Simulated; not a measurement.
**Molecular dynamics of Zn$_{8}$Ag$_{7}$F$_{24}$, charge -1**

input.yaml

```yaml
accuracy: low
crystal:
  lattice:
    - [-5.514001, -3.18351, 5.543821]
    - [5.514001, -3.18351, 5.543821]
    - [0.0, 6.36702, 5.543821]
  atoms:
    - { symbol: Zn, position: [0.67980783, 0.67058033, 0.66815073] }
    - { symbol: Zn, position: [0.33670912, 0.34027984, 0.30389938] }
    - { symbol: Ag, position: [0.92034165, 0.7664481, 0.91029206] }
    - { symbol: Ag, position: [0.15329263, 0.15317652, 0.10980341] }
    - { symbol: F, position: [0.55971768, 0.36729101, 0.25334575] }
    - { symbol: F, position: [0.20717895, 0.57066342, 0.39562324] }
    - { symbol: F, position: [0.38690626, 0.25568132, 0.53741918] }
    - { symbol: F, position: [0.43193951, 0.65726555, 0.68035612] }
    - { symbol: F, position: [0.61796456, 0.79498825, 0.43618116] }
    - { symbol: F, position: [0.73752557, 0.42561797, 0.62213472] }
    - { symbol: Zn, position: [0.13962088, 0.16592313, 0.63980459] }
    - { symbol: Zn, position: [0.83499433, 0.88347884, 0.35284876] }
    - { symbol: Ag, position: [0.64682706, 0.71069294, 0.14312838] }
    - { symbol: F, position: [0.06862851, 0.87502344, 0.25977801] }
    - { symbol: F, position: [0.79394998, 0.10144896, 0.37564266] }
    - { symbol: F, position: [0.88295647, 0.74959637, 0.55562556] }
    - { symbol: F, position: [0.92478872, 0.12337758, 0.77452604] }
    - { symbol: F, position: [0.12021825, 0.2854679, 0.42093035] }
    - { symbol: F, position: [0.19709682, 0.88144236, 0.61244732] }
    - { symbol: Zn, position: [0.15995627, 0.66393769, 0.17071811] }
    - { symbol: Zn, position: [0.84078461, 0.32858008, 0.84476904] }
    - { symbol: Ag, position: [0.3655152, 0.86626569, 0.3471576] }
    - { symbol: Ag, position: [0.56078407, 0.1242614, 0.70614689] }
    - { symbol: F, position: [0.07806408, 0.37323645, 0.76844865] }
    - { symbol: F, position: [0.75674415, 0.57289531, 0.87944747] }
    - { symbol: F, position: [0.89410142, 0.27409101, 0.08715712] }
    - { symbol: F, position: [0.92311696, 0.61862071, 0.19453028] }
    - { symbol: F, position: [0.20328005, 0.70107768, 0.9349529] }
    - { symbol: F, position: [0.23548467, 0.41661753, 0.08399719] }
    - { symbol: Zn, position: [0.69315886, 0.17027995, 0.15512394] }
    - { symbol: Zn, position: [0.32929058, 0.82917644, 0.78776732] }
    - { symbol: Ag, position: [0.8405539, 0.38694834, 0.34348096] }
    - { symbol: Ag, position: [0.13287043, 0.59968575, 0.64649364] }
    - { symbol: F, position: [0.56550583, 0.83239152, 0.82452992] }
    - { symbol: F, position: [0.2756352, 0.08098371, 0.82997666] }
    - { symbol: F, position: [0.37483484, 0.74528153, 0.11499622] }
    - { symbol: F, position: [0.44764034, 0.11580182, 0.19767854] }
    - { symbol: F, position: [0.59703356, 0.25922219, 0.94877775] }
    - { symbol: F, position: [0.80055163, 0.94444863, 0.1162593] }
total_charge: -1
basis:
  ecutwfc: 420.0
kpoints:
  mp_grid: { grid: [1, 1, 1] }
hamiltonian:
  xc: pbe
  dispersion: d3bj
scf:
  occupations: { method: fermi_dirac, width: 0.05 }
  lower_state_search: "off"
md:
  timestep: 3.0
  n_steps: 370
  ensemble: nvt_langevin
  temperature: 800.0
  initial_velocities: maxwell_boltzmann
  seed: 39847
  friction: 0.05
```

Run as:

```bash
$ dft run input.yaml --threads 2 --pin off --max-ram 5120MiB --backend cpu --events-out ev --progress --plain --runs-dir out
```

It goes on from the last frame of an earlier run, with new velocities.

Output, in part (step lines):

```
md step     0: t =     0.00 fs  T =   779.5 K  F+E_penalty+E_count = -99086.61500077 eV  E_kin = 3.929504 eV  (12 SCF iters)
[... lines left out ...]
```

The steps, from the saved trajectory:

| time (fs) | T (K) | potential energy less start (eV) |
| --- | --- | --- |
| 0 | 779 | 0.000 |
| 36 | 758 | 0.332 |
| 72 | 713 | -0.126 |
| 108 | 666 | 0.784 |
| 144 | 733 | -0.063 |
| 180 | 654 | 0.207 |
| 216 | 771 | 0.192 |
| 252 | 578 | 0.292 |
| 288 | 1098 | 0.377 |
| 324 | 1007 | 0.854 |
| 360 | 813 | 0.714 |
| 396 | 701 | 0.540 |
| 432 | 780 | 1.020 |
| 468 | 727 | -0.055 |
| 504 | 818 | 0.712 |
| 540 | 879 | 0.489 |
| 576 | 983 | 0.845 |
| 612 | 850 | 0.312 |
| 648 | 932 | -0.566 |
| 684 | 800 | -0.074 |
| 720 | 762 | -0.124 |
| 756 | 772 | -0.334 |
| 792 | 946 | -0.032 |
| 828 | 789 | 1.047 |
| 864 | 1080 | 0.390 |
| 900 | 825 | 0.273 |
| 936 | 738 | 0.266 |
| 972 | 998 | -0.340 |
| 1008 | 942 | 0.081 |
| 1044 | 726 | -0.780 |
| 1080 | 735 | -0.487 |

All steps were run. A run of 1.1 ps of so small a system gives no equilibrium averages. Limits of this set-up: coarse k mesh, no spin, though dangling bonds at a vacancy may carry it, a small cell, in which the defect meets its images, a typed lattice constant that wasn't relaxed here, low accuracy level, charged cell in a uniform background, uncorrected.

Mean squared displacements from the first frame to the last, about the centre of mass: Zn 0.19 Å², Ag 0.35 Å², F 0.27 Å².

Last frame:

```xyz
39
Lattice="-5.5140 -3.1835 5.5438 5.5140 -3.1835 5.5438 0.0000 6.3670 5.5438" Properties=species:S:1:pos:R:3
Zn 0.013 -0.372 10.995
Zn 0.090 0.201 5.591
Ag 0.078 0.308 14.158
Ag 0.124 -0.250 2.476
F -0.727 -1.581 6.345
F 2.059 -0.075 6.476
F -0.236 1.800 6.829
F 1.035 1.116 9.795
F 0.688 -1.723 9.855
F -1.741 0.056 9.878
Zn -0.079 3.434 5.393
Zn -0.042 -3.350 11.586
Ag -0.034 -3.126 7.907
F 4.471 -1.684 6.968
F -3.683 -0.409 6.638
F -0.561 -1.676 12.394
F -4.214 1.830 9.756
F 1.036 1.525 4.308
F 3.667 0.022 10.016
Zn 2.661 -1.660 4.965
Zn -2.601 1.497 10.863
Ag 2.413 -1.188 8.440
Ag -2.201 1.943 8.048
F 1.721 3.507 6.489
F -0.890 0.931 12.156
F -3.296 -3.183 6.699
F -1.441 -3.607 9.928
F 3.200 3.225 9.331
F 0.952 -1.277 4.267
Zn -2.537 -1.594 5.285
Zn 2.479 1.497 11.010
Ag -2.797 -1.687 8.519
Ag 2.185 1.746 7.867
F 1.739 -0.121 12.192
F -1.131 5.002 6.260
F 1.644 -3.052 6.352
F -1.618 -0.236 4.295
F -1.732 3.189 10.068
F 0.813 -4.458 10.068
```

Run time: 33 min on 2 threads of Arm Neoverse V2 (shared host), peak memory 0.78 GiB.
